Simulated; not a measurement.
# HBr: Wannier runs under varied settings

Aim: run 1 Wannier input for HBr as typed, and read from each log whether it ends well.

Program: an electronic-structure code. Level of theory: plane waves, PAW; settings as the input shows. These are calculated values, not measurements.

**1. The system as given**

It takes space group Cmc2_1 (No. 36, orthorhombic). The conventional cell has a = 6.113 Å, b = 5.226 Å, c = 5.383 Å, α = 90.00°, β = 90.00°, γ = 90.00°. H (site symmetry m) has 1 Br at 1.45 Å in its first shell of neighbours. Around Br (site symmetry m) lie 1 H at 1.45 Å.

As a file:

```cif
data_structure
_symmetry_space_group_name_H-M 'P 1'
_symmetry_Int_Tables_number 1
_cell_length_a 4.0210
_cell_length_b 4.0210
_cell_length_c 5.3828
_cell_angle_alpha 90.000
_cell_angle_beta 90.000
_cell_angle_gamma 81.059
_cell_volume 85.97
loop_
_atom_site_label
_atom_site_type_symbol
_atom_site_fract_x
_atom_site_fract_y
_atom_site_fract_z
_atom_site_occupancy
H1 H 0.94010 0.05990 0.18434 1
H2 H 0.05990 0.94010 0.68434 1
Br1 Br 0.74271 0.25729 0.99466 1
Br2 Br 0.25729 0.74271 0.49466 1
```

Cell and atoms come from an earlier r2SCAN+rVV10 relaxation.

**2. Try 1**

File input.yaml:

```yaml
crystal:
  lattice:
    - [3.0562783649, -2.6130092332, 0.0]
    - [3.0562783649, 2.6130092332, 0.0]
    - [0.0, 0.0, 5.3827816228]
  atoms:
    - { symbol: H, position: [0.940096402, 0.059903598, 0.1843387002] }
    - { symbol: H, position: [0.059903598, 0.940096402, 0.6843387002] }
    - { symbol: Br, position: [0.7427133337, 0.2572866663, -0.0053387002] }
    - { symbol: Br, position: [0.2572866663, 0.7427133337, 0.4946612998] }
kpoints:
  mp_grid: { grid: [6, 6, 4] }
  band_path:
    path:
      - [[0.0, 0.0, 0.0], [0.5, 0.5, 0.0], [0.5672589638281, 0.4327410361719, 0.0]]
      - [[0.4327410361719, -0.4327410361719, 0.0], [0.0, 0.0, 0.0], [0.0, 0.0, -0.5], [0.4327410361719, -0.4327410361719, -0.5]]
      - [[0.5672589638281, 0.4327410361719, -0.5], [0.5, 0.5, -0.5], [0.5, 0.5, 0.0]]
      - [[0.0, 0.0, 0.0], [0.5, -2.621079144351e-17, 0.0], [0.5, -2.621079144351e-17, -0.5], [0.0, 0.0, -0.5], [0.5, 0.5, -0.5]]
    npoints: 10
hamiltonian:
  xc: pbe
scf:
  occupations: { method: fixed }
  n_extra_bands: 10
output:
  forces: false
  stress: false
  eigenvalues: true
  wannier:
    kmesh: [4, 4, 4]
    projections:
      - { species: Br, l: s, shell: 4 }
      - { species: Br, l: p, shell: 4 }
      - { species: H, l: s, shell: 1 }
    minimise: true
    write_hr: true
    conv_tol: 1.0e-08
    max_iter: 1000
    disentanglement: { window: [10.71, -7.91] }
```

On the command line:

```
dft run input.yaml --threads 4 --pin off --max-ram 3686MiB --backend cpu --events-out ev --progress --plain --runs-dir out
```

Log:

```text
Error: invalid value for `output.wannier.disentanglement.window`: [10.71, -7.91] eV must be finite with min < max
```

It took 0.04 s on 4 threads of Arm Neoverse V1, shared host; peak memory 0.055 GiB.

What is wrong: Refused before any calculation. The outer window runs backwards. Fix: put the lower energy first.

**3. Summary**

| try | settings | ended | fault | time |
| --- | --- | --- | --- | --- |
| 1 | PBE, 10 functions, 4×4×4, window 10.71 to -7.91 eV | refused | the outer window runs backwards | 0.04 s |

**Reading.** 1 refused. No run passed without a fault or warning, so no result is quoted.
